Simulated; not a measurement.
# Ta2H: further runs on a relaxed guess, part 2 of 4

The task, for Ta2H: see whether it has a gap, which orbitals make up the states near it and how charge is shared, tighten the relaxation, compute its phonons and see how the gap depends on the functional.

DFT PBE, scalar-relativistic, plane waves, PAW.

## Step 3: Relaxing to 0.001 eV/Å, on the response runs' mesh and smearing

input.yaml

```yaml
crystal:
  lattice:
    - [1.7118332069, -2.3850048114, 0.0]
    - [1.7118332069, 2.3850048114, 0.0]
    - [0.0, 0.0, 4.7987835576]
  atoms:
    - { symbol: Ta, position: [0.0, 0.5, 0.2643391344] }
    - { symbol: Ta, position: [0.5, 0.0, 0.7356608656] }
    - { symbol: H, position: [0.0, 0.0, 0.0] }
basis:
  ecutwfc: 420
kpoints:
  mp_grid: { grid: [16, 16, 10] }
hamiltonian:
  xc: pbe
scf:
  occupations: { method: fermi_dirac, width: 0.15 }
output:
  forces: true
  stress: true
  eigenvalues: true
relax:
  adjacent_minimum: "off"
  f_tol: 0.001
  max_steps: 60
  cell: { stress_tol: 0.01 }
```

Started as:

```sh
$ dft run input.yaml --threads 1 --pin off --max-ram 2560MiB --backend cpu --events-out ev --progress --plain --runs-dir out
```

The program printed:

```text
Warning: RAYON_NUM_THREADS=1 ignored (pool sized by the plan → 1); use --threads N
Engine: dft, x86_64-unknown-linux-gnu
Pseudopotentials: kind: paw
Pseudopotential: Ta, paw, valence charge 13, recommended cutoff 420 eV (normal), Ta.paw
Pseudopotential: H, paw, valence charge 1, recommended cutoff 420 eV (normal), H.paw
Functional definition: PBE
  parameter kappa = 0.804
  parameter beta = 0.06672455060314922
  exchange = pbe_x(kappa = kappa, mu = beta*pi^2/3)
  correlation = pbe_c(beta = beta)
Crystal: 3 atoms, lattice volume = 39.184 Å³
Basis set: ecut = 420 eV, 763 PW (Γ), exchange–correlation on 40×40×72 points (8 copies of the dense FFT grid, shifted against one another)
Bands: 18, of which v1, the nominal top of the filled ones, is band 14 counted from 1 (13 counted from 0)
Symmetry: 4 space group operations
Space group: C222 (ITA 21), of the structure as read, at distance tolerance 3.4e-5 Å
k-points: 438 of 2560 (time reversal used)
Non-local potential: Ta, projectors of the file, l = 0: 3, l = 1: 2, l = 2: 2, l = 3: 1
Non-local potential: H, projectors of the file, l = 0: 2, l = 1: 1
PAW form: soft (Blöchl's): semilocal exchange-correlation on the pseudo side does not see the compensation charge
PAW one-centre angular grid: Ta, 590 points (default); XC on 64 Gauss nodes
PAW one-centre angular grid: H, 110 points (default); XC on 64 Gauss nodes
Initial density: superposition of atomic densities (neutral atoms: chi_scale 0, normalization atom), corrected by the library's trained network
Initial wavefunctions: pseudopotential atomic-orbital guess
Functional: x = pbe(κ = 0.804, μ = 0.2195149727645171), c = pbe(β = 0.06672455060314922)
SCF iter   1: F=—  HF=-19880.898281 eV  |F-HF|=—  |Δ(HF+E_count)|=         —  Δρ=3.38e-3  dr2=4.20e-3  ethr=1.77e-3  ⟨swp⟩=5.1  Hψ=34323  notcnv=0
preconditioner: auto → none  [metal: Δε(μ)=0.002 eV  Ē_g=5.824 eV  σ=0.150 eV  W_gap=0.00  n_scr=6 (ndim 8)  ℏωp=19.7 eV  f_vac=0.000  D(μ)=1.51/eV (n_scr^D=18)  sad-step TF]
SCF iter   2: F=—  HF=-19880.898457 eV  |F-HF|=—  |Δ(HF+E_count)|=   1.77e-4  Δρ=2.02e-3  dr2=1.53e-3  ethr=1.56e-5  ⟨swp⟩=1.8  Hψ=13557  notcnv=0
SCF iter   3: F=—  HF=-19880.898358 eV  |F-HF|=—  |Δ(HF+E_count)|=   9.88e-5  Δρ=3.61e-4  dr2=3.63e-5  ethr=5.66e-6  ⟨swp⟩=2.4  Hψ=11451  notcnv=0
SCF iter   4: F=—  HF=-19880.898356 eV  |F-HF|=—  |Δ(HF+E_count)|=   2.15e-6  Δρ=1.10e-4  dr2=2.79e-6  ethr=1.35e-7  ⟨swp⟩=2.0  Hψ=12956  notcnv=0
SCF iter   5: F=—  HF=-19880.898357 eV  |F-HF|=—  |Δ(HF+E_count)|=   7.75e-7  Δρ=4.04e-5  dr2=2.60e-6  ethr=1.03e-8  ⟨swp⟩=2.0  Hψ=13052  notcnv=0
SCF iter   6: F=-19880.898356 eV  HF=-19880.898356 eV  |F-HF|=5.32e-9  |Δ(HF+E_count)|=   6.53e-7  Δρ=7.30e-6  dr2=9.23e-9  ethr=3.70e-10  ⟨swp⟩=3.4  Hψ=31505  notcnv=0
SCF 1 converged in 6 iterations: F = -19880.898356 eV  dr2 = 9.23e-9
relax step   1: F+E_penalty+E_count = -19880.89835638 eV  Δ(F+E_penalty+E_count) = +0.000e0 eV  max|allowed force component| = 3.448e-2 eV/Å  Δτ_max = 0.0000 Å  P = +0.283 GPa  Ω = 39.184 Å³  (6 SCF iters, dr2 threshold 1.00e-7 eV, accepted)
Crystal: 3 atoms, lattice volume = 39.446 Å³
Initial density: handed on by an earlier stage of this run
Initial wavefunctions: those handed on with the density
iter 1 solved again at ethr=5.66e-6 eV; its pass at ethr=3.10e-3 eV (dr2=1.53e-3 eV) is discarded
SCF iter   1: F=—  HF=-19880.897379 eV  |F-HF|=—  |Δ(HF+E_count)|=         —  Δρ=1.14e-3  dr2=1.53e-3  ethr=5.66e-6  ⟨swp⟩=2.9  Hψ=46703  notcnv=0
preconditioner: auto → none  [metal: Δε(μ)=0.008 eV  Ē_g=5.791 eV  σ=0.150 eV  W_gap=0.01  n_scr=6 (ndim 8)  ℏωp=19.6 eV  f_vac=0.000  D(μ)=1.54/eV (n_scr^D=18)]
SCF iter   2: F=—  HF=-19880.897190 eV  |F-HF|=—  |Δ(HF+E_count)|=   1.89e-4  Δρ=6.81e-4  dr2=6.91e-4  ethr=5.65e-6  ⟨swp⟩=2.1  Hψ=12033  notcnv=0
SCF iter   3: F=—  HF=-19880.897015 eV  |F-HF|=—  |Δ(HF+E_count)|=   1.75e-4  Δρ=2.79e-4  dr2=1.34e-5  ethr=2.56e-6  ⟨swp⟩=2.2  Hψ=11045  notcnv=0
SCF iter   4: F=—  HF=-19880.897029 eV  |F-HF|=—  |Δ(HF+E_count)|=   1.39e-5  Δρ=4.97e-5  dr2=2.57e-7  ethr=4.96e-8  ⟨swp⟩=2.6  Hψ=13109  notcnv=0
iter 5 did not close the SCF: its close was put off for the readings that it lacked (scf_convergence_deferred on its scf_iter line)
SCF iter   5: F=-19880.897029 eV  HF=-19880.897029 eV  |F-HF|=5.46e-10  |Δ(HF+E_count)|=   1.57e-7  Δρ=4.38e-6  dr2=2.94e-9  ethr=9.51e-10  ⟨swp⟩=1.6  Hψ=9985  notcnv=0
SCF iter   6: F=-19880.897029 eV  HF=-19880.897029 eV  |F-HF|=1.82e-11  |Δ(HF+E_count)|=   1.06e-9  Δρ=5.94e-7  dr2=5.70e-11  ethr=1.09e-11  ⟨swp⟩=1.1  Hψ=22961  notcnv=0
SCF 2 converged in 6 iterations: F = -19880.897029 eV  dr2 = 5.70e-11
relax step   2: F+E_penalty+E_count = -19880.89702907 eV  Δ(F+E_penalty+E_count) = +1.327e-3 eV  max|allowed force component| = 1.066e-1 eV/Å  Δτ_max = 0.0064 Å  P = -1.089 GPa  Ω = 39.446 Å³  energy of the carried Pulay correction = -1.896e-4 eV  (6 SCF iters, dr2 threshold 3.00e-7 eV, rejected (line search))
Crystal: 3 atoms, lattice volume = 39.236 Å³
iter 1 solved again at ethr=3.11e-6 eV; its pass at ethr=3.10e-3 eV (dr2=8.39e-4 eV) is discarded
SCF iter   1: F=—  HF=-19880.898612 eV  |F-HF|=—  |Δ(HF+E_count)|=         —  Δρ=8.50e-4  dr2=8.38e-4  ethr=3.11e-6  ⟨swp⟩=2.9  Hψ=46802  notcnv=0
preconditioner: auto → none  [metal: Δε(μ)=0.007 eV  Ē_g=5.815 eV  σ=0.150 eV  W_gap=0.01  n_scr=6 (ndim 8)  ℏωp=19.7 eV  f_vac=0.000  D(μ)=1.51/eV (n_scr^D=18)]
SCF iter   2: F=—  HF=-19880.898508 eV  |F-HF|=—  |Δ(HF+E_count)|=   1.04e-4  Δρ=5.08e-4  dr2=3.77e-4  ethr=3.10e-6  ⟨swp⟩=2.1  Hψ=12012  notcnv=0
SCF iter   3: F=—  HF=-19880.898412 eV  |F-HF|=—  |Δ(HF+E_count)|=   9.59e-5  Δρ=2.09e-4  dr2=7.59e-6  ethr=1.40e-6  ⟨swp⟩=2.1  Hψ=10990  notcnv=0
SCF iter   4: F=—  HF=-19880.898423 eV  |F-HF|=—  |Δ(HF+E_count)|=   1.10e-5  Δρ=3.73e-5  dr2=1.43e-7  ethr=2.81e-8  ⟨swp⟩=2.6  Hψ=13003  notcnv=0
SCF iter   5: F=—  HF=-19880.898424 eV  |F-HF|=—  |Δ(HF+E_count)|=   1.06e-6  Δρ=3.59e-6  dr2=1.82e-9  ethr=5.31e-10  ⟨swp⟩=1.5  Hψ=9831  notcnv=0
SCF iter   6: F=—  HF=-19880.898424 eV  |F-HF|=—  |Δ(HF+E_count)|=  6.77e-10  Δρ=4.34e-7  dr2=3.12e-11  ethr=6.72e-12  ⟨swp⟩=2.6  Hψ=13044  notcnv=0
SCF iter   7: F=—  HF=-19880.898424 eV  |F-HF|=—  |Δ(HF+E_count)|=  7.28e-12  Δρ=1.24e-7  dr2=1.66e-12  ethr=1.00e-12  ⟨swp⟩=5.6  Hψ=32295  notcnv=0
SCF iter   8: F=-19880.898424 eV  HF=-19880.898424 eV  |F-HF|=7.28e-12  |Δ(HF+E_count)|=  7.28e-12  Δρ=8.10e-9  dr2=1.11e-14  ethr=1.00e-12  ⟨swp⟩=4.4  Hψ=27149  notcnv=0
SCF 3 converged in 8 iterations: F = -19880.898424 eV  dr2 = 1.11e-14
relax step   3: F+E_penalty+E_count = -19880.89842397 eV  Δ(F+E_penalty+E_count) = -6.760e-5 eV  max|allowed force component| = 1.993e-3 eV/Å  Δτ_max = 0.0016 Å  P = +0.017 GPa  Ω = 39.236 Å³  energy of the carried Pulay correction = -3.772e-5 eV  (8 SCF iters, accepted)
Crystal: 3 atoms, lattice volume = 39.238 Å³
iter 1 solved again at ethr=1.08e-9 eV; its pass at ethr=3.10e-3 eV (dr2=2.92e-7 eV) is discarded
SCF iter   1: F=—  HF=-19880.898413 eV  |F-HF|=—  |Δ(HF+E_count)|=         —  Δρ=2.75e-5  dr2=3.51e-7  ethr=1.08e-9  ⟨swp⟩=2.6  Hψ=48294  notcnv=0
preconditioner: auto → none  [metal: Δε(μ)=0.007 eV  Ē_g=5.816 eV  σ=0.150 eV  W_gap=0.01  n_scr=6 (ndim 8)  ℏωp=19.7 eV  f_vac=0.000  D(μ)=1.52/eV (n_scr^D=18)]
SCF iter   2: F=—  HF=-19880.898425 eV  |F-HF|=—  |Δ(HF+E_count)|=   1.18e-5  Δρ=1.30e-5  dr2=1.28e-7  ethr=1.08e-9  ⟨swp⟩=2.1  Hψ=11610  notcnv=0
SCF iter   3: F=—  HF=-19880.898425 eV  |F-HF|=—  |Δ(HF+E_count)|=   2.74e-8  Δρ=7.98e-6  dr2=1.44e-8  ethr=4.73e-10  ⟨swp⟩=2.1  Hψ=11273  notcnv=0
iter 4 did not close the SCF: its close was put off for the readings that it lacked (scf_convergence_deferred on its scf_iter line)
SCF iter   4: F=-19880.898425 eV  HF=-19880.898425 eV  |F-HF|=2.18e-11  |Δ(HF+E_count)|=  8.55e-10  Δρ=2.05e-6  dr2=7.55e-10  ethr=5.33e-11  ⟨swp⟩=2.1  Hψ=8994  notcnv=0
iter 5 did not close the SCF: its close was put off for the readings that it lacked (scf_convergence_deferred on its scf_iter line)
SCF iter   5: F=-19880.898425 eV  HF=-19880.898425 eV  |F-HF|=1.09e-11  |Δ(HF+E_count)|=  5.46e-11  Δρ=2.32e-7  dr2=9.06e-12  ethr=2.80e-12  ⟨swp⟩=1.9  Hψ=8831  notcnv=0
SCF iter   6: F=-19880.898425 eV  HF=-19880.898425 eV  |F-HF|=1.09e-11  |Δ(HF+E_count)|=    0.00e0  Δρ=2.72e-8  dr2=1.13e-13  ethr=1.00e-12  ⟨swp⟩=1.9  Hψ=19003  notcnv=0
SCF 4 converged in 6 iterations: F = -19880.898425 eV  dr2 = 1.13e-13
relax step   4: F+E_penalty+E_count = -19880.89842477 eV  Δ(F+E_penalty+E_count) = -7.960e-7 eV  max|allowed force component| = 3.181e-4 eV/Å  Δτ_max = 0.0001 Å  P = +0.006 GPa  Ω = 39.238 Å³  energy of the carried Pulay correction = -3.874e-5 eV  (6 SCF iters, dr2 threshold 4.24e-9 eV, accepted)
iter 1 solved again at ethr=2.10e-10 eV; its pass at ethr=3.10e-3 eV (dr2=5.68e-8 eV) is discarded
SCF iter   1: F=—  HF=-19880.898413 eV  |F-HF|=—  |Δ(HF+E_count)|=         —  Δρ=1.48e-5  dr2=5.18e-8  ethr=2.10e-10  ⟨swp⟩=3.4  Hψ=50961  notcnv=0
preconditioner: auto → none  [metal: Δε(μ)=0.002 eV  Ē_g=5.815 eV  σ=0.150 eV  W_gap=0.00  n_scr=6 (ndim 8)  ℏωp=19.7 eV  f_vac=0.000  D(μ)=1.52/eV (n_scr^D=18)]
SCF iter   2: F=—  HF=-19880.898425 eV  |F-HF|=—  |Δ(HF+E_count)|=   1.18e-5  Δρ=6.73e-6  dr2=1.13e-8  ethr=1.92e-10  ⟨swp⟩=2.0  Hψ=10307  notcnv=0
SCF iter   3: F=—  HF=-19880.898425 eV  |F-HF|=—  |Δ(HF+E_count)|=  4.29e-10  Δρ=2.98e-6  dr2=6.48e-9  ethr=4.19e-11  ⟨swp⟩=2.2  Hψ=11930  notcnv=0
iter 4 did not close the SCF: its close was put off for the readings that it lacked (scf_convergence_deferred on its scf_iter line)
SCF iter   4: F=-19880.898425 eV  HF=-19880.898425 eV  |F-HF|=1.09e-11  |Δ(HF+E_count)|=   1.31e-9  Δρ=5.61e-7  dr2=7.47e-11  ethr=2.40e-11  ⟨swp⟩=2.0  Hψ=10412  notcnv=0
iter 5 did not close the SCF: its close was put off for the readings that it lacked (scf_convergence_deferred on its scf_iter line)
SCF iter   5: F=-19880.898425 eV  HF=-19880.898425 eV  |F-HF|=0.00e0  |Δ(HF+E_count)|=    0.00e0  Δρ=5.74e-8  dr2=6.50e-13  ethr=1.00e-12  ⟨swp⟩=1.0  Hψ=7974  notcnv=0
SCF iter   6: F=-19880.898425 eV  HF=-19880.898425 eV  |F-HF|=1.46e-11  |Δ(HF+E_count)|=    0.00e0  Δρ=1.54e-8  dr2=3.88e-14  ethr=1.00e-12  ⟨swp⟩=2.0  Hψ=19638  notcnv=0
SCF 5 converged in 6 iterations: F = -19880.898425 eV  dr2 = 3.88e-14
relax step   5: F+E_penalty+E_count = -19880.89842455 eV  Δ(F+E_penalty+E_count) = +2.238e-7 eV  max|allowed force component| = 4.763e-5 eV/Å  Δτ_max = 0.0000 Å  P = -0.000 GPa  Ω = 39.238 Å³  energy of the carried Pulay correction = -3.926e-5 eV  (6 SCF iters, dr2 threshold 6.73e-10 eV, accepted)
Initial wavefunctions: pseudopotential atomic-orbital guess (no wavefunctions were taken with the density)
iter 1 solved again at ethr=9.81e-8 eV; its pass at ethr=3.10e-3 eV (dr2=2.65e-5 eV) is discarded
SCF iter   1: F=—  HF=-19880.898451 eV  |F-HF|=—  |Δ(HF+E_count)|=         —  Δρ=3.78e-6  dr2=6.31e-10  ethr=9.81e-8  ⟨swp⟩=3.1  Hψ=55041  notcnv=0
eigensolver tolerance schedule: the retry pair's looser diagonalisation over-reported the residual by 41961.40 of it (diagonalisation noise at an unbounded share of the residual, at the tolerance the schedule requests for it); recorded, not acted on — ethr = c·dr2/N_el stays at c = 1.0e-1
SCF iter   2: F=—  HF=-19880.898462 eV  |F-HF|=—  |Δ(HF+E_count)|=   1.13e-5  Δρ=1.92e-6  dr2=1.51e-10  ethr=2.34e-12  ⟨swp⟩=3.5  Hψ=19674  notcnv=0
SCF iter   3: F=—  HF=-19880.898462 eV  |F-HF|=—  |Δ(HF+E_count)|=  5.24e-10  Δρ=2.91e-7  dr2=7.09e-12  ethr=1.00e-12  ⟨swp⟩=2.6  Hψ=12182  notcnv=0
iter 4 did not close the SCF: its close was put off for the readings that it lacked (scf_convergence_deferred on its scf_iter line)
SCF iter   4: F=-19880.898462 eV  HF=-19880.898462 eV  |F-HF|=7.28e-12  |Δ(HF+E_count)|=  3.64e-12  Δρ=5.93e-8  dr2=1.00e-12  ethr=1.00e-12  ⟨swp⟩=1.0  Hψ=7884  notcnv=0
iter 5 did not close the SCF: its close was put off for the readings that it lacked (scf_convergence_deferred on its scf_iter line)
SCF iter   5: F=-19880.898462 eV  HF=-19880.898462 eV  |F-HF|=7.28e-12  |Δ(HF+E_count)|=  7.28e-12  Δρ=3.19e-8  dr2=1.03e-12  ethr=1.00e-12  ⟨swp⟩=1.0  Hψ=7884  notcnv=0
iter 6 did not close the SCF: its close was put off for the readings that it lacked (scf_convergence_deferred on its scf_iter line)
SCF iter   6: F=-19880.898462 eV  HF=-19880.898462 eV  |F-HF|=3.64e-12  |Δ(HF+E_count)|=  3.64e-12  Δρ=1.33e-8  dr2=4.43e-14  ethr=1.00e-12  ⟨swp⟩=1.0  Hψ=7884  notcnv=0
iter 7 did not close the SCF: its close was put off for the readings that it lacked (scf_convergence_deferred on its scf_iter line)
SCF iter   7: F=-19880.898462 eV  HF=-19880.898462 eV  |F-HF|=0.00e0  |Δ(HF+E_count)|=  1.46e-11  Δρ=3.10e-9  dr2=6.68e-15  ethr=1.00e-12  ⟨swp⟩=1.0  Hψ=7884  notcnv=0
SCF iter   8: F=-19880.898462 eV  HF=-19880.898462 eV  |F-HF|=7.28e-12  |Δ(HF+E_count)|=  1.82e-11  Δρ=9.56e-10  dr2=2.19e-16  ethr=1.00e-12  ⟨swp⟩=2.7  Hψ=23246  notcnv=0
SCF 6 converged in 8 iterations: F = -19880.898462 eV  dr2 = 2.19e-16
relax step   6: F+E_penalty+E_count = -19880.89846212 eV  Δ(F+E_penalty+E_count) = -3.757e-5 eV  max|allowed force component| = 4.649e-5 eV/Å  Δτ_max = 0.0000 Å  P = +0.001 GPa  Ω = 39.238 Å³  stress off target by 2.25e-3 GPa  SCF on the basis re-selected at this cell (its energy is not comparable with the rows above)  (8 SCF iters)
basis re-selected at this cell: Δ(F+E_penalty+E_count) = -3.757e-5 eV, ΔP = +0.001 GPa vs the last step (what re-selecting the basis moved, of the pressure what is left beyond the Pulay correction that the steps carried, after the strain that the cell walked since its last selection, with what the two solves' SCF thresholds leave and, on support functions, any second-order correction that the steps lacked; it is no measure of the basis error at this ecutwfc). This SCF's stress stands 2.25e-3 GPa from its target on what of the cell is left free (relax.cell.stress_tol is 1.00e-2 GPa) and its largest allowed force component is 4.65e-5 eV/Å (relax.f_tol is 1.00e-3 eV/Å): within both
SCF converged after 8 iterations
Free energy (F): -19880.898462 eV
Harris-Foulkes:  -19880.898462 eV  (|F-HF|=7.28e-12)
Internal energy: -19880.785255 eV  (E = F + TS)
E sigma→0 (E₀):  -19880.841858 eV
Entropy (-TS):   -0.113208 eV (-37.736 meV/atom)
Fermi energy:    17.521118 eV
--- Per-component energies (eV) ---
  E_band       = -235.173111
  E_kinetic    = 745.963187
  E_local      = -1164.952159  (includes V_loc(G=0)·N_el)
  E_nonlocal   = 30.067417
  E_hartree    = 400.438808
  E_xc         = -446.442111
  E_vxc        = -420.445582  (∫ρ·V_xc dr)
  E_paw        = -16793.725092  (= ΣΔE_a)
  E_vpaw       = -226.682517  (= ΣTr[D̂ρ^β])
  E_aug_tail   = -0.001072  (compensation charges beyond the density's cutoff)
  E_ewald      = -2652.134232
  E_smearing   = -0.113208  (= −TS)
  E_closure    = 0.000000  (closes the sum)
  Σ components = -19880.898462   (vs F -19880.898462, Δ=0.00e0)
--- Forces (eV/Å), atoms counted from 1 ---
  atom   1  Ta    -0.00000000     0.00000000     0.00004649
  atom   2  Ta    -0.00000000     0.00000000    -0.00004649
  atom   3  H     -0.00000000     0.00000000     0.00000000
  max |Σ_I F_I| component: 1.82e-17 eV/Å
--- Stress (GPa, compression-positive) ---
       -0.000726       0.000000       0.000000
        0.000000       0.001078      -0.000000
        0.000000      -0.000000       0.002253
  P = ⅓ Tr σ = 0.0009 GPa (0.009 kbar)
--- Band table (eV; the first three rows and the last of 438) ---
  k-point 0: bands = ["-49.9063", "-49.8184", "-16.9377", "-16.2732", "-15.9949", "-15.9903", "-15.9668", "-15.9339", "7.8448", "13.1078", "14.4509", "16.8422", "17.7817", "17.7920", "18.2485", "20.5608", "20.9418", "21.0892"]
  k-point 1: bands = ["-49.9045", "-49.8202", "-16.9170", "-16.2668", "-16.0141", "-15.9965", "-15.9671", "-15.9389", "7.9288", "13.0191", "14.5143", "16.7180", "17.7399", "17.8792", "18.2469", "20.5651", "20.9239", "21.0298"]
  k-point 2: bands = ["-49.8994", "-49.8254", "-16.8570", "-16.2485", "-16.0824", "-16.0033", "-15.9680", "-15.9506", "8.1683", "12.7491", "14.6934", "16.4899", "17.5596", "18.1687", "18.2077", "20.5810", "20.6948", "21.0376"]
  k-point 437: bands = ["-49.8037", "-49.7759", "-16.8004", "-16.7392", "-16.5134", "-16.4117", "-16.3791", "-16.2361", "11.0211", "14.5293", "14.5651", "15.4736", "17.8225", "17.8316", "18.2579", "19.0254", "23.4026", "23.7924"]
--- Relaxed structure (5 steps of the walk, 4 accepted, 1 SCFs on fresh bases) ---
  F+E_penalty+E_count = -19880.89846212 eV   max|allowed force component| = 4.649e-5 eV/Å   (the final SCF, on the basis selected at the relaxed cell)
  cell:  # Å, volume = 39.2383 Å³
    - [1.7135454076301393, -2.3856765626429133, 0.0]
    - [1.7135454076301393, 2.3856765626429133, 0.0]
    - [0.0, 0.0, 4.799243289177694]
  atoms:
    - { symbol: Ta, position: [-5.551115123125783e-17, 0.5, 0.2640225196736602] }
    - { symbol: Ta, position: [0.5, -5.551115123125783e-17, 0.7359774803263399] }
    - { symbol: H, position: [0.0, 0.0, 0.0] }
```

Wall time 3.2 min (1 thread of Intel Xeon Platinum 8259CL at 2.50GHz (Skylake/Cascade Lake), shared host); peak memory 0.67 GiB.

Relaxation path:

```csv
step,energy from step 1 (eV/cell),largest force component (eV/Å),pressure (GPa),volume (Å³)
1,0.0000,0.0345,0.28,39.18
2,0.0013,0.1066,-1.09,39.45
3,-0.0001,0.0020,0.02,39.24
4,-0.0001,0.0003,0.01,39.24
5,-0.0001,0.0000,0.00,39.24
6,-0.0001,0.0000,0.00,39.24
```

Step 1 is the start. Step 6 repeats the geometry before it on a plane-wave basis chosen anew for that cell, so its energy need not be comparable with the rows above. Step 2 was tried and not accepted.

Lengths and angles in the start's conventional setting:

|  | before | after | change |
| --- | --- | --- | --- |
| a (Å) | 3.424 | 3.427 | +0.1 % |
| b (Å) | 4.770 | 4.771 | 0.0 % |
| c (Å) | 4.799 | 4.799 | 0.0 % |
| volume (Å³/atom) | 13.06 | 13.08 | +0.1 % |
| shortest distance (Å) | 1.940 | 1.940 | 0.0 % |
| space group (0.01 Å) | C222 | C222 | same |

The run keeps the 4 symmetry operations of the start, so it could not have lowered the symmetry.

(Part 2 of 4 ends here.)
